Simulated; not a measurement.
# AgPt3: from the listed structure to its properties, part 2 of 4

This session takes AgPt3 and sets out to find the equilibrium cell, compute bands, density of states and charges and compare with the cell as listed.

DFT r2SCAN, scalar-relativistic, plane waves, PAW. Earlier steps stand in the parts before.

## 3. Coarse relaxation

input.yaml reads:

```yaml
crystal:
  lattice:
    - [3.9, 0.0, 0.0]
    - [0.0, 3.9, 0.0]
    - [0.0, 0.0, 3.9]
  atoms:
    - { symbol: Ag, position: [0.0, 0.0, 0.0] }
    - { symbol: Pt, position: [0.0, 0.5, 0.5] }
    - { symbol: Pt, position: [0.5, 0.0, 0.5] }
    - { symbol: Pt, position: [0.5, 0.5, 0.0] }
basis:
  ecutwfc: 500
kpoints:
  mp_grid: { grid: [6, 6, 6] }
hamiltonian:
  xc: r2scan
scf:
  occupations: { method: gaussian, width: 0.1 }
output:
  forces: true
  stress: true
  eigenvalues: true
relax:
  adjacent_minimum: "off"
  f_tol: 0.05
  max_steps: 80
  cell: { stress_tol: 0.5 }
```

The run is started by

```bash
> dft run input.yaml --threads 1 --pin off --max-ram 2560MiB --backend cpu --events-out ev --progress --plain --runs-dir out
```

The log of the run:

```text
Warning: RAYON_NUM_THREADS=1 ignored (pool sized by the plan → 1); use --threads N
Engine: dft, aarch64-unknown-linux-gnu
Pseudopotentials: kind: paw
Pseudopotential: Ag, paw, valence charge 19, recommended cutoff 500 eV (meta_gga), Ag.paw
Pseudopotential: Pt, paw, valence charge 18, recommended cutoff 500 eV (meta_gga), Pt.paw
Functional definition: r2SCAN
  parameter k0 = 0.174
  parameter k1 = 0.065
  parameter a1 = 4.9479
  exchange = r2scan_x(k0 = k0, k1 = k1, a1 = a1)
  correlation = r2scan_c
Crystal: 4 atoms, lattice volume = 59.319 Å³
Basis set: ecut = 500 eV, 1503 PW (Γ), exchange–correlation on 120×120×120 points (64 copies of the dense FFT grid, shifted against one another)
Bands: 44, of which v1, the nominal top of the filled ones, is band 37 counted from 1 (36 counted from 0)
Symmetry: 48 space group operations
Space group: Pm-3m (ITA 221), of the structure as read, at distance tolerance 3.9e-5 Å
k-points: 20 of 216
Non-local potential: Ag, projectors of the file, l = 0: 3, l = 1: 2, l = 2: 2, l = 3: 1
Non-local potential: Pt, projectors of the file, l = 0: 3, l = 1: 2, l = 2: 2, l = 3: 1
PAW form: soft (Blöchl's): semilocal exchange-correlation on the pseudo side does not see the compensation charge
PAW frozen core: Ag, regenerated for the run's functional (the file was generated under x = pbe(κ = 0.804, μ = 0.2195149727645171), c = pbe(β = 0.06672455060314922))
PAW frozen core: Pt, regenerated for the run's functional (the file was generated under x = pbe(κ = 0.804, μ = 0.2195149727645171), c = pbe(β = 0.06672455060314922))
PAW one-centre angular grid: Ag, 590 points (default); XC on 160 Gauss nodes
PAW one-centre angular grid: Pt, 590 points (default); XC on 160 Gauss nodes
Initial density: superposition of atomic densities (neutral atoms: chi_scale 0, normalization atom), corrected by the library's trained network
Initial wavefunctions: pseudopotential atomic-orbital guess
Functional: x = r2scan, c = r2scan; τ floored in thin density (d = 2e-4 eV/Å³)
SCF iter   1: F=—  HF=-45214.109115 eV  |F-HF|=—  |Δ(HF+E_count)|=         —  Δρ=1.58e-2  dr2=1.26e-1  dr2_τ=4.84e-2  ethr=1.77e-3  ⟨swp⟩=5.8  Hψ=3031  notcnv=0  defer=3
preconditioner: auto → Resta (q_TF=auto, 2.824 Å⁻¹)  ε∞=10.0  [insulator: Δε(μ)=0.110 eV  Ē_g=10.306 eV  σ=0.100 eV  W_gap=0.52  n_scr=26 (ndim 8)  ℏωp=30.9 eV  f_vac=0.000  D(μ)=4.20/eV (n_scr^D=32)  ε∞_Penn≈10.0]
SCF iter   2: F=—  HF=-45214.115081 eV  |F-HF|=—  |Δ(HF+E_count)|=   5.97e-3  Δρ=6.88e-3  dr2=1.76e-2  dr2_τ=4.04e-3  ethr=1.73e-4  ⟨swp⟩=2.0  Hψ=1403  notcnv=0  defer=34
SCF iter   3: F=—  HF=-45214.117162 eV  |F-HF|=—  |Δ(HF+E_count)|=   2.08e-3  Δρ=2.31e-3  dr2=1.70e-3  dr2_τ=1.62e-4  ethr=2.41e-5  ⟨swp⟩=2.0  Hψ=1198  notcnv=0  defer=34
SCF iter   4: F=—  HF=-45214.117781 eV  |F-HF|=—  |Δ(HF+E_count)|=   6.19e-4  Δρ=6.46e-4  dr2=1.76e-4  dr2_τ=2.16e-5  ethr=2.32e-6  ⟨swp⟩=2.0  Hψ=1127  notcnv=0  defer=34
SCF iter   5: F=—  HF=-45214.117835 eV  |F-HF|=—  |Δ(HF+E_count)|=   5.44e-5  Δρ=2.16e-4  dr2=1.88e-5  dr2_τ=1.74e-6  ethr=2.42e-7  ⟨swp⟩=2.0  Hψ=1476  notcnv=0  defer=34
SCF iter   6: F=—  HF=-45214.117866 eV  |F-HF|=—  |Δ(HF+E_count)|=   3.06e-5  Δρ=6.21e-5  dr2=1.90e-6  dr2_τ=1.74e-7  ethr=2.57e-8  ⟨swp⟩=2.0  Hψ=1252  notcnv=0  defer=34
SCF iter   7: F=-45214.117866 eV  HF=-45214.117866 eV  |F-HF|=2.67e-8  |Δ(HF+E_count)|=   2.09e-7  Δρ=1.06e-5  dr2=5.73e-8  dr2_τ=4.19e-9  ethr=1.37e-10  ⟨swp⟩=7.1  Hψ=4254  notcnv=0
SCF 1 converged in 7 iterations: F = -45214.117866 eV  dr2 = 5.73e-8
relax step   1: F+E_penalty+E_count = -45214.11786605 eV  Δ(F+E_penalty+E_count) = +0.000e0 eV  max|allowed force component| = 2.793e-28 eV/Å  Δτ_max = 0.0000 Å  P = +13.433 GPa  Ω = 59.319 Å³  (7 SCF iters, dr2 threshold 1.00e-7 eV, accepted)
Crystal: 4 atoms, lattice volume = 67.518 Å³
Basis set: ecut = 500 eV, 1743 PW (Γ), exchange–correlation on 120×120×120 points (64 copies of the dense FFT grid, shifted against one another)
Initial density: handed on by an earlier stage of this run
Initial wavefunctions: those handed on with the density
iter 1 solved again at ethr=4.55e-4 eV; its pass at ethr=3.10e-3 eV (dr2=3.32e-1 eV) is discarded
SCF iter   1: F=—  HF=-45212.019733 eV  |F-HF|=—  |Δ(HF+E_count)|=         —  Δρ=2.15e-2  dr2=3.37e-1  dr2_τ=2.27e0  ethr=4.55e-4  ⟨swp⟩=1.2  Hψ=4163  notcnv=0
preconditioner: auto → Kerker (q_TF=auto, 2.764 Å⁻¹)  [metal: Δε(μ)=0.076 eV  Ē_g=9.001 eV  σ=0.100 eV  W_gap=0.40  n_scr=26 (ndim 8)  ℏωp=28.9 eV  f_vac=0.000  D(μ)=4.87/eV (n_scr^D=56)]
SCF iter   2: F=—  HF=-45214.010271 eV  |F-HF|=—  |Δ(HF+E_count)|=    1.99e0  Δρ=8.20e-3  dr2=2.74e-2  dr2_τ=2.64e-2  ethr=4.55e-4  ⟨swp⟩=2.3  Hψ=1685  notcnv=0
SCF iter   3: F=—  HF=-45214.013215 eV  |F-HF|=—  |Δ(HF+E_count)|=   2.94e-3  Δρ=4.42e-3  dr2=6.11e-3  dr2_τ=1.25e-3  ethr=3.76e-5  ⟨swp⟩=1.1  Hψ=1057  notcnv=0
SCF iter   4: F=—  HF=-45214.016072 eV  |F-HF|=—  |Δ(HF+E_count)|=   2.86e-3  Δρ=1.90e-3  dr2=2.91e-3  dr2_τ=2.49e-4  ethr=8.37e-6  ⟨swp⟩=2.0  Hψ=1428  notcnv=0
SCF iter   5: F=—  HF=-45214.015539 eV  |F-HF|=—  |Δ(HF+E_count)|=   5.33e-4  Δρ=8.89e-4  dr2=6.13e-4  dr2_τ=1.72e-5  ethr=3.99e-6  ⟨swp⟩=2.2  Hψ=1166  notcnv=0
SCF iter   6: F=—  HF=-45214.015439 eV  |F-HF|=—  |Δ(HF+E_count)|=   9.99e-5  Δρ=4.19e-4  dr2=1.47e-4  dr2_τ=7.37e-6  ethr=8.39e-7  ⟨swp⟩=2.4  Hψ=1499  notcnv=0
SCF iter   7: F=—  HF=-45214.015390 eV  |F-HF|=—  |Δ(HF+E_count)|=   4.91e-5  Δρ=6.03e-5  dr2=1.54e-6  dr2_τ=1.27e-7  ethr=2.02e-7  ⟨swp⟩=2.0  Hψ=1203  notcnv=0
SCF iter   8: F=—  HF=-45214.015390 eV  |F-HF|=—  |Δ(HF+E_count)|=   3.34e-7  Δρ=2.35e-5  dr2=4.06e-7  dr2_τ=2.57e-8  ethr=5.48e-10  ⟨swp⟩=7.6  Hψ=3600  notcnv=0
SCF iter   9: F=-45214.015390 eV  HF=-45214.015390 eV  |F-HF|=1.23e-7  |Δ(HF+E_count)|=   1.09e-8  Δρ=1.60e-5  dr2=1.87e-7  dr2_τ=7.35e-9  ethr=5.48e-10  ⟨swp⟩=3.0  Hψ=2245  notcnv=0
SCF 2 converged in 9 iterations: F = -45214.015390 eV  dr2 = 1.87e-7
relax step   2: F+E_penalty+E_count = -45214.01539005 eV  Δ(F+E_penalty+E_count) = +1.025e-1 eV  max|allowed force component| = 1.091e-29 eV/Å  Δτ_max = 0.0000 Å  P = -13.525 GPa  Ω = 67.518 Å³  energy of the carried Pulay correction = -3.994e-3 eV  (9 SCF iters, dr2 threshold 4.00e-7 eV, rejected (line search))
Crystal: 4 atoms, lattice volume = 63.140 Å³
Basis set: ecut = 500 eV, 1575 PW (Γ), exchange–correlation on 120×120×120 points (64 copies of the dense FFT grid, shifted against one another)
iter 1 solved again at ethr=8.51e-5 eV; its pass at ethr=3.10e-3 eV (dr2=6.21e-2 eV) is discarded
SCF iter   1: F=—  HF=-45213.687364 eV  |F-HF|=—  |Δ(HF+E_count)|=         —  Δρ=9.72e-3  dr2=6.47e-2  dr2_τ=5.56e-1  ethr=8.51e-5  ⟨swp⟩=1.0  Hψ=3718  notcnv=0
preconditioner: auto → Kerker (q_TF=auto, 2.795 Å⁻¹)  [metal: Δε(μ)=0.050 eV  Ē_g=9.640 eV  σ=0.100 eV  W_gap=0.26  n_scr=26 (ndim 8)  ℏωp=29.9 eV  f_vac=0.000  D(μ)=3.77/eV (n_scr^D=32)]
SCF iter   2: F=—  HF=-45214.238641 eV  |F-HF|=—  |Δ(HF+E_count)|=   5.51e-1  Δρ=2.59e-3  dr2=1.96e-3  dr2_τ=3.40e-3  ethr=8.51e-5  ⟨swp⟩=2.0  Hψ=1670  notcnv=0
SCF iter   3: F=—  HF=-45214.239878 eV  |F-HF|=—  |Δ(HF+E_count)|=   1.24e-3  Δρ=1.45e-3  dr2=4.84e-4  dr2_τ=1.10e-4  ethr=2.69e-6  ⟨swp⟩=2.1  Hψ=1318  notcnv=0
SCF iter   4: F=—  HF=-45214.240349 eV  |F-HF|=—  |Δ(HF+E_count)|=   4.71e-4  Δρ=3.99e-4  dr2=1.24e-4  dr2_τ=8.07e-6  ethr=6.63e-7  ⟨swp⟩=2.0  Hψ=1500  notcnv=0
SCF iter   5: F=—  HF=-45214.240339 eV  |F-HF|=—  |Δ(HF+E_count)|=   9.27e-6  Δρ=2.11e-4  dr2=3.10e-5  dr2_τ=1.17e-6  ethr=1.70e-7  ⟨swp⟩=1.6  Hψ=1097  notcnv=0
SCF iter   6: F=—  HF=-45214.240322 eV  |F-HF|=—  |Δ(HF+E_count)|=   1.71e-5  Δρ=1.12e-4  dr2=9.98e-6  dr2_τ=4.61e-7  ethr=4.24e-8  ⟨swp⟩=1.9  Hψ=1294  notcnv=0
SCF iter   7: F=—  HF=-45214.240325 eV  |F-HF|=—  |Δ(HF+E_count)|=   2.40e-6  Δρ=1.61e-5  dr2=1.18e-7  dr2_τ=1.16e-8  ethr=1.37e-8  ⟨swp⟩=2.0  Hψ=1238  notcnv=0
SCF iter   8: F=—  HF=-45214.240335 eV  |F-HF|=—  |Δ(HF+E_count)|=   1.01e-5  Δρ=1.30e-5  dr2=1.12e-7  dr2_τ=5.42e-9  ethr=1.62e-10  ⟨swp⟩=2.0  Hψ=1532  notcnv=0
SCF iter   9: F=—  HF=-45214.240335 eV  |F-HF|=—  |Δ(HF+E_count)|=   1.15e-8  Δρ=4.56e-6  dr2=1.46e-8  dr2_τ=7.24e-10  ethr=1.53e-10  ⟨swp⟩=2.0  Hψ=1209  notcnv=0
SCF iter  10: F=-45214.240335 eV  HF=-45214.240335 eV  |F-HF|=1.46e-11  |Δ(HF+E_count)|=   2.37e-9  Δρ=4.22e-7  dr2=1.16e-10  dr2_τ=5.68e-12  ethr=5.48e-12  ⟨swp⟩=5.5  Hψ=3024  notcnv=0
SCF 3 converged in 10 iterations: F = -45214.240335 eV  dr2 = 1.16e-10
relax step   3: F+E_penalty+E_count = -45214.24033468 eV  Δ(F+E_penalty+E_count) = -1.225e-1 eV  max|allowed force component| = 2.498e-29 eV/Å  Δτ_max = 0.0000 Å  P = -1.925 GPa  Ω = 63.140 Å³  energy of the carried Pulay correction = -1.927e-3 eV  (10 SCF iters, accepted)
Crystal: 4 atoms, lattice volume = 62.584 Å³
iter 1 solved again at ethr=2.22e-6 eV; its pass at ethr=3.10e-3 eV (dr2=1.62e-3 eV) is discarded
SCF iter   1: F=—  HF=-45214.233726 eV  |F-HF|=—  |Δ(HF+E_count)|=         —  Δρ=1.53e-3  dr2=1.57e-3  dr2_τ=9.89e-3  ethr=2.22e-6  ⟨swp⟩=2.0  Hψ=3544  notcnv=0
preconditioner: auto → Kerker (q_TF=auto, 2.799 Å⁻¹)  [metal: Δε(μ)=0.034 eV  Ē_g=9.737 eV  σ=0.100 eV  W_gap=0.19  n_scr=26 (ndim 8)  ℏωp=30.1 eV  f_vac=0.000  D(μ)=3.88/eV (n_scr^D=32)]
SCF iter   2: F=—  HF=-45214.244041 eV  |F-HF|=—  |Δ(HF+E_count)|=   1.03e-2  Δρ=4.62e-4  dr2=7.83e-5  dr2_τ=9.94e-5  ethr=2.16e-6  ⟨swp⟩=2.0  Hψ=1441  notcnv=0
SCF iter   3: F=—  HF=-45214.244071 eV  |F-HF|=—  |Δ(HF+E_count)|=   3.02e-5  Δρ=2.44e-4  dr2=1.54e-5  dr2_τ=3.44e-6  ethr=1.07e-7  ⟨swp⟩=2.5  Hψ=1285  notcnv=0
SCF iter   4: F=—  HF=-45214.244081 eV  |F-HF|=—  |Δ(HF+E_count)|=   9.88e-6  Δρ=8.47e-5  dr2=5.46e-6  dr2_τ=3.65e-7  ethr=2.11e-8  ⟨swp⟩=2.0  Hψ=1544  notcnv=0
SCF iter   5: F=—  HF=-45214.244080 eV  |F-HF|=—  |Δ(HF+E_count)|=   6.94e-7  Δρ=3.90e-5  dr2=1.11e-6  dr2_τ=3.00e-8  ethr=7.48e-9  ⟨swp⟩=1.9  Hψ=1190  notcnv=0
SCF iter   6: F=-45214.244080 eV  HF=-45214.244080 eV  |F-HF|=2.37e-7  |Δ(HF+E_count)|=   1.25e-7  Δρ=2.20e-5  dr2=3.85e-7  dr2_τ=1.83e-8  ethr=5.48e-10  ⟨swp⟩=3.0  Hψ=2419  notcnv=0
SCF 4 converged in 6 iterations: F = -45214.244080 eV  dr2 = 3.85e-7
relax step   4: F+E_penalty+E_count = -45214.24408012 eV  Δ(F+E_penalty+E_count) = -3.745e-3 eV  max|allowed force component| = 2.209e-29 eV/Å  Δτ_max = 0.0000 Å  P = -0.063 GPa  Ω = 62.584 Å³  energy of the carried Pulay correction = -1.655e-3 eV  (6 SCF iters, dr2 threshold 4.00e-7 eV, accepted)
Initial wavefunctions: pseudopotential atomic-orbital guess (no wavefunctions were taken with the density)
iter 1 solved again at ethr=2.28e-8 eV; its pass at ethr=3.10e-3 eV (dr2=1.67e-5 eV) is discarded
SCF iter   1: F=—  HF=-45214.245456 eV  |F-HF|=—  |Δ(HF+E_count)|=         —  Δρ=4.78e-4  dr2=6.49e-6  dr2_τ=2.41e-5  ethr=2.28e-8  ⟨swp⟩=4.4  Hψ=5682  notcnv=0
preconditioner: auto → Kerker (q_TF=auto, 2.799 Å⁻¹)  [metal: Δε(μ)=0.065 eV  Ē_g=9.735 eV  σ=0.100 eV  W_gap=0.34  n_scr=26 (ndim 8)  ℏωp=30.1 eV  f_vac=0.000  D(μ)=3.86/eV (n_scr^D=32)]
SCF iter   2: F=—  HF=-45214.245846 eV  |F-HF|=—  |Δ(HF+E_count)|=   3.90e-4  Δρ=2.43e-4  dr2=1.26e-6  dr2_τ=1.77e-5  ethr=8.89e-9  ⟨swp⟩=2.0  Hψ=1237  notcnv=0
SCF iter   3: F=—  HF=-45214.246024 eV  |F-HF|=—  |Δ(HF+E_count)|=   1.78e-4  Δρ=3.80e-5  dr2=4.84e-8  dr2_τ=4.15e-7  ethr=1.73e-9  ⟨swp⟩=2.0  Hψ=1288  notcnv=0
SCF iter   4: F=-45214.246028 eV  HF=-45214.246028 eV  |F-HF|=1.15e-8  |Δ(HF+E_count)|=   4.04e-6  Δρ=3.52e-6  dr2=3.98e-9  dr2_τ=1.22e-9  ethr=5.48e-12  ⟨swp⟩=2.9  Hψ=3649  notcnv=0
SCF 5 converged in 4 iterations: F = -45214.246028 eV  dr2 = 3.98e-9
relax step   5: F+E_penalty+E_count = -45214.24602834 eV  Δ(F+E_penalty+E_count) = -1.948e-3 eV  max|allowed force component| = 1.210e-29 eV/Å  Δτ_max = 0.0000 Å  P = -0.036 GPa  Ω = 62.584 Å³  stress off target by 3.56e-2 GPa  SCF on the basis re-selected at this cell (its energy is not comparable with the rows above)  (4 SCF iters)
basis re-selected at this cell: Δ(F+E_penalty+E_count) = -1.948e-3 eV, ΔP = +0.028 GPa vs the last step (what re-selecting the basis moved, of the pressure what is left beyond the Pulay correction that the steps carried, after the strain that the cell walked since its last selection, with what the two solves' SCF thresholds leave and, on support functions, any second-order correction that the steps lacked; it is no measure of the basis error at this ecutwfc). This SCF's stress stands 3.56e-2 GPa from its target on what of the cell is left free (relax.cell.stress_tol is 5.00e-1 GPa) and its largest allowed force component is 1.21e-29 eV/Å (relax.f_tol is 5.00e-2 eV/Å): within both
SCF converged after 4 iterations
Free energy (F): -45214.246028 eV
Harris-Foulkes:  -45214.246028 eV  (|F-HF|=1.15e-8)
Internal energy: -45214.226712 eV  (E = F + TS)
E sigma→0 (E₀):  -45214.236370 eV
Entropy (-TS):   -0.019316 eV (-4.829 meV/atom)
Fermi energy:    21.118442 eV
--- Per-component energies (eV) ---
  E_band       = -705.751541
  E_kinetic    = 2442.660055
  E_local      = -6621.885449  (includes V_loc(G=0)·N_el)
  E_nonlocal   = 688.655721
  E_hartree    = 2648.704494
  E_xc         = -929.078220
  E_vxc        = -1275.618337  (∫ρ·V_xc dr)
  E_paw        = -32362.272422  (= ΣΔE_a)
  E_vpaw       = -1320.473514  (= ΣTr[D̂ρ^β])
  E_aug_tail   = 0.000561  (compensation charges beyond the density's cutoff)
  E_vtau       = 83.503655  (kinetic-family band-sum trace: ∫τ·v_τ [+ j·A + Jᵃ·Aᵃ] dr)
  E_ewald      = -11079.807658
  E_core_change = -1.203794  (= ΣΔE_core)
  E_smearing   = -0.019316  (= −TS)
  E_closure    = 0.000000  (closes the sum)
  Σ components = -45214.246028   (vs F -45214.246028, Δ=0.00e0)
--- Forces (eV/Å), atoms counted from 1 ---
  atom   1  Ag     0.00000000    -0.00000000    -0.00000000
  atom   2  Pt     0.00000000     0.00000000    -0.00000000
  atom   3  Pt     0.00000000     0.00000000     0.00000000
  atom   4  Pt    -0.00000000    -0.00000000     0.00000000
  max |Σ_I F_I| component: 6.57e-30 eV/Å
--- Stress (GPa, compression-positive) ---
       -0.035614      -0.000000      -0.000000
       -0.000000      -0.035614       0.000000
       -0.000000       0.000000      -0.035614
  P = ⅓ Tr σ = -0.0356 GPa (-0.356 kbar)
--- Band table (eV; the first three rows and the last of 20) ---
  k-point 0: bands = ["-79.0590", "-79.0272", "-79.0272", "-73.1325", "-35.7604", "-35.7604", "-35.7604", "-32.8484", "-32.8484", "-32.8484", "-32.6144", "-32.6144", "-32.6144", "-32.5388", "-32.5388", "-32.5388", "11.6244", "14.3200", "14.3200", "14.5162", "14.6951", "14.6951", "14.6951", "17.1074", "17.1074", "17.1074", "18.6232", "18.6232", "20.3489", "20.3489", "20.3489", "20.4886", "20.4886", "21.2873", "21.7860", "21.7860", "21.7860", "23.3281", "23.3281", "23.3281", "29.6726", "29.6726", "31.2912", "33.0008"]
  k-point 1: bands = ["-79.0571", "-79.0291", "-79.0272", "-73.1325", "-35.7600", "-35.7600", "-35.7599", "-32.8385", "-32.8385", "-32.8306", "-32.6176", "-32.6176", "-32.6152", "-32.5598", "-32.5465", "-32.5465", "11.9842", "14.4744", "14.5481", "14.7442", "14.8282", "14.9004", "14.9004", "16.9263", "17.2503", "17.2503", "18.4022", "18.6853", "19.6029", "19.6029", "20.1431", "20.3274", "20.3961", "20.8992", "20.8992", "20.9989", "21.7236", "21.7868", "24.8364", "24.8364", "29.3827", "29.9445", "32.5450", "32.7374"]
  k-point 2: bands = ["-79.0523", "-79.0339", "-79.0272", "-73.1325", "-35.7591", "-35.7591", "-35.7589", "-32.8158", "-32.8158", "-32.7823", "-32.6272", "-32.6272", "-32.6167", "-32.6143", "-32.5613", "-32.5613", "12.9769", "14.7338", "15.0900", "15.1978", "15.3389", "15.4949", "15.4949", "16.4598", "17.4744", "17.4744", "17.8241", "18.3831", "18.3831", "18.8647", "19.2070", "19.5026", "19.8965", "19.8965", "19.9580", "20.2893", "20.5101", "21.7884", "27.1103", "27.1103", "28.8723", "29.2777", "31.4503", "31.4503"]
  k-point 19: bands = ["-79.0377", "-79.0377", "-79.0377", "-73.1325", "-35.7631", "-35.7631", "-35.7631", "-32.9897", "-32.7602", "-32.7602", "-32.7602", "-32.6086", "-32.6086", "-32.5104", "-32.5104", "-32.5104", "14.0509", "14.0509", "14.0509", "14.6940", "16.5218", "16.5218", "16.9751", "16.9751", "16.9751", "17.5161", "17.5161", "17.5161", "20.1000", "20.1000", "20.1000", "20.3925", "20.3925", "21.0795", "21.1676", "21.1676", "21.1676", "21.3363", "21.3363", "21.3363", "26.5217", "26.5217", "26.5217", "28.3961"]
--- Relaxed structure (4 steps of the walk, 3 accepted, 1 SCFs on fresh bases) ---
  F+E_penalty+E_count = -45214.24602834 eV   max|allowed force component| = 1.210e-29 eV/Å   (the final SCF, on the basis selected at the relaxed cell)
  cell:  # Å, volume = 62.5843 Å³
    - [3.970286136100363, -1.3363823550460978e-51, -1.1876567990387955e-33]
    - [-1.3363823550460978e-51, 3.970286136100363, -1.2839532962581572e-34]
    - [-1.1876567990387955e-33, -1.2839532962581572e-34, 3.970286136100363]
  atoms:
    - { symbol: Ag, position: [-1.964961788917011e-46, 1.731037766426891e-47, -7.485568719683851e-48] }
    - { symbol: Pt, position: [-9.917026180326083e-47, 0.5, 0.5] }
    - { symbol: Pt, position: [0.5, -2.7604313925832197e-47, 0.5] }
    - { symbol: Pt, position: [0.5, 0.5, -2.995634687071333e-47] }
```

It took 41 s on 1 thread of Arm Neoverse V1, shared host; peak memory 0.48 GiB.

Relaxation path:

```csv
step,E - E(step 1) (eV/cell),largest force component (eV/Å),pressure (GPa),volume (Å³)
1,0.0000,0.0000,13.43,59.32
2,0.1025,0.0000,-13.52,67.52
3,-0.1225,0.0000,-1.93,63.14
4,-0.1262,0.0000,-0.06,62.58
5,-0.1282,0.0000,-0.04,62.58
```

Step 1 is the start. Step 5 repeats the geometry before it on a plane-wave basis chosen anew for that cell, so its energy need not be comparable with the rows above. Step 2 was tried and not accepted.

|  | before | after | change |
| --- | --- | --- | --- |
| a (Å) | 3.900 | 3.970 | +1.8 % |
| b (Å) | 3.900 | 3.970 | +1.8 % |
| c (Å) | 3.900 | 3.970 | +1.8 % |
| volume (Å³/atom) | 14.83 | 15.65 | +5.5 % |
| shortest distance (Å) | 2.758 | 2.807 | +1.8 % |
| space group (0.01 Å) | Pm-3m | Pm-3m | same |

The run keeps the 48 symmetry operations of the start, so it could not have lowered the symmetry.

(Part 2 of 4 ends here.)
